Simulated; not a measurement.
**CHAlClNO: a short trajectory**

What does CHAlClNO do in its first 25 fs with a Nosé-Hoover thermostat, with the temperature set to 700 K?

Computed with an electronic-structure code, Gaussian basis. Level: r2SCAN/6-31G* with D3(BJ) with three-body dispersion.

### Step 1. The relaxed structure

The structure was relaxed beforehand with PBE0-D4/def2-TZVP.

SMILES `N=[C]1[O][Al]1[Cl]`, 6 atoms, charge 0, spin multiplicity 1.

Atoms are counted from 1 here; the program's logs count them from 0.

Bond lengths: N1–C2 1.237 Å, N1–H6 1.023 Å, C2–O3 1.416 Å, C2–Al4 1.866 Å, O3–Al4 1.725 Å, Al4–Cl5 2.061 Å. Angles: C2–N1–H6 112.9°, N1–C2–O3 130.7°, N1–C2–Al4 167.7°, O3–C2–Al4 61.7°, C2–O3–Al4 72.1°, C2–Al4–O3 46.2°, C2–Al4–Cl5 173.8°, O3–Al4–Cl5 139.9°.

### Step 2. Dynamics

Input file in.yaml:

```yaml
crystal:
  periodic: [false, false, false]
  atoms:
    - {symbol: N, position_ang: [0.772053, -0.040123, 1.674227]}
    - {symbol: C, position_ang: [0.272422, 0.041355, 0.545221]}
    - {symbol: O, position_ang: [-0.326230, -0.947637, -0.272667]}
    - {symbol: Al, position_ang: [-0.379733, 0.550484, -1.126915]}
    - {symbol: Cl, position_ang: [-1.031333, 1.318732, -2.925511]}
    - {symbol: H, position_ang: [0.735020, -0.986911, 2.059345]}
basis:
  gaussian: {orbitals: "6-31G*"}
hamiltonian: {xc: {name: r2SCAN}, dispersion: d3bjatm}
md: {timestep: 0.5 fs, n_steps: 50, ensemble: nvt_nose_hoover, temperature: 700, initial_velocities: maxwell_boltzmann, seed: 474}
```

Run with:

```
dft run in.yaml --threads 2 --pin off --events-out ev --progress --plain --max-ram 4352MiB
```

Log (excerpt; [...] marks lines left out):

```text
Functional definition: r2SCAN
  name "r2SCAN"
  cite "Furness, Kaplan, Ning, Perdew & Sun, J. Phys. Chem. Lett. 11, 8208 (2020) doi:10.1021/acs.jpclett.0c02405"
  cite "Furness, Kaplan, Ning, Perdew & Sun, J. Phys. Chem. Lett. 11, 9248 (2020) doi:10.1021/acs.jpclett.0c03077"
  parent r2scan
[...]
945 factors; their error is unknown
[...]
mean field -23705.89090687 eV, -871.1754223975 hartree, gradient 5.6e-6 eV, S^2 0.000000; 0 other end points of the search recorded, 0 dependent functions left out
[...]
reference -23705.89091822 eV, -871.1754228147 hartree; 26, 26 occupied and 59, 59 virtual orbitals, 945 factors
md step     0: t =     0.00 fs  T =   700.0 K  F+E_penalty+E_count = -23705.92470200 eV  E_kin = 0.361928 eV  conserved = -23705.56277400 eV  (29 SCF iters)
[...]
md step    12: t =     6.00 fs  T =   365.0 K  F+E_penalty+E_count = -23705.75035325 eV  E_kin = 0.188742 eV  conserved = -23705.56173439 eV  (35 SCF iters)
[...]
md step    24: t =    12.00 fs  T =   502.2 K  F+E_penalty+E_count = -23705.82102140 eV  E_kin = 0.259654 eV  conserved = -23705.56231951 eV  (33 SCF iters)
[...]
md step    36: t =    18.00 fs  T =   538.2 K  F+E_penalty+E_count = -23705.83871780 eV  E_kin = 0.278286 eV  conserved = -23705.56256266 eV  (33 SCF iters)
[...]
md step    48: t =    24.00 fs  T =   316.8 K  F+E_penalty+E_count = -23705.72157639 eV  E_kin = 0.163773 eV  conserved = -23705.56176244 eV  (35 SCF iters)
[...]
md step    49: t =    24.50 fs  T =   325.0 K  F+E_penalty+E_count = -23705.72569824 eV  E_kin = 0.168026 eV  conserved = -23705.56176662 eV  (35 SCF iters)
[...]
md step    50: t =    25.00 fs  T =   344.0 K  F+E_penalty+E_count = -23705.73540601 eV  E_kin = 0.177845 eV  conserved = -23705.56180089 eV  (31 SCF iters)
Total energy: -23705.73541760 eV, -871.1697082721 hartree
Atom 0 at     0.728450     0.056813     1.716339 Å, force    -0.688317     0.484030    -2.807221 eV/Å
Atom 1 at     0.320134     0.134319     0.489373 Å, force     0.777254    -1.626472     3.959559 eV/Å
Atom 2 at    -0.362283    -1.025517    -0.239983 Å, force     0.270620     0.641063    -0.050884 eV/Å
Atom 3 at    -0.329346     0.397644    -1.208414 Å, force    -0.328926     0.251908    -0.542171 eV/Å
Atom 4 at    -1.048519     1.397036    -2.879173 Å, force     0.082463    -0.123672     0.021560 eV/Å
Atom 5 at     0.600320    -0.868247     2.172771 Å, force    -0.113094     0.373143    -0.580844 eV/Å
Dipole moment:    -0.092934     0.007932    -0.435578 e Å
```

It took 61 s on 2 threads of Intel Xeon 6975P-C, shared host.

### Step 3. Frames and traces

Every 4 steps, with energies from the start:

```csv
time (fs),T (K),potential (meV),conserved (meV),C2–O3 (Å)
0.0,700,0.0,0.00,1.416
2.0,595,54.7,0.50,1.399
4.0,416,147.8,0.93,1.392
6.0,365,174.3,1.04,1.398
8.0,482,113.5,0.62,1.418
10.0,584,60.9,0.20,1.446
12.0,502,103.7,0.45,1.478
14.0,356,180.4,1.03,1.504
16.0,385,165.5,0.92,1.521
18.0,538,86.0,0.21,1.528
20.0,531,90.7,0.33,1.529
22.0,385,166.9,0.84,1.529
24.0,317,203.1,1.01,1.530
```

Positions (Å) and forces (eV/Å) at 25.0 fs:

```xyz
6

N     0.728    0.057    1.716   -0.688    0.484   -2.807
C     0.320    0.134    0.489    0.777   -1.626    3.960
O    -0.362   -1.026   -0.240    0.271    0.641   -0.051
Al   -0.329    0.398   -1.208   -0.329    0.252   -0.542
Cl   -1.049    1.397   -2.879    0.082   -0.124    0.022
H     0.600   -0.868    2.173   -0.113    0.373   -0.581
```

### Step 4. Results

| quantity | value |
| --- | --- |
| length | 50 steps of 0.5 fs |
| temperature, first and last frame | 700, 344 K |
| temperature, second half | mean 421 K, from 317 to 563 K |
| swing of the potential | 203 meV |
| largest change of the conserved energy | 1.12 meV |
| range of C2–O3 | 1.392 to 1.531 Å |

In words: From 700 K at the start the temperature swings between 317 and 700 K: with 6 atoms there is no steady value. The conserved energy moves by 1.12 meV, 0.6 % of the potential's swing, so the step is short enough for this stretch. C2–O3 swings most, by 0.14 Å; no bond breaks. A run of 25 fs gives no averages.
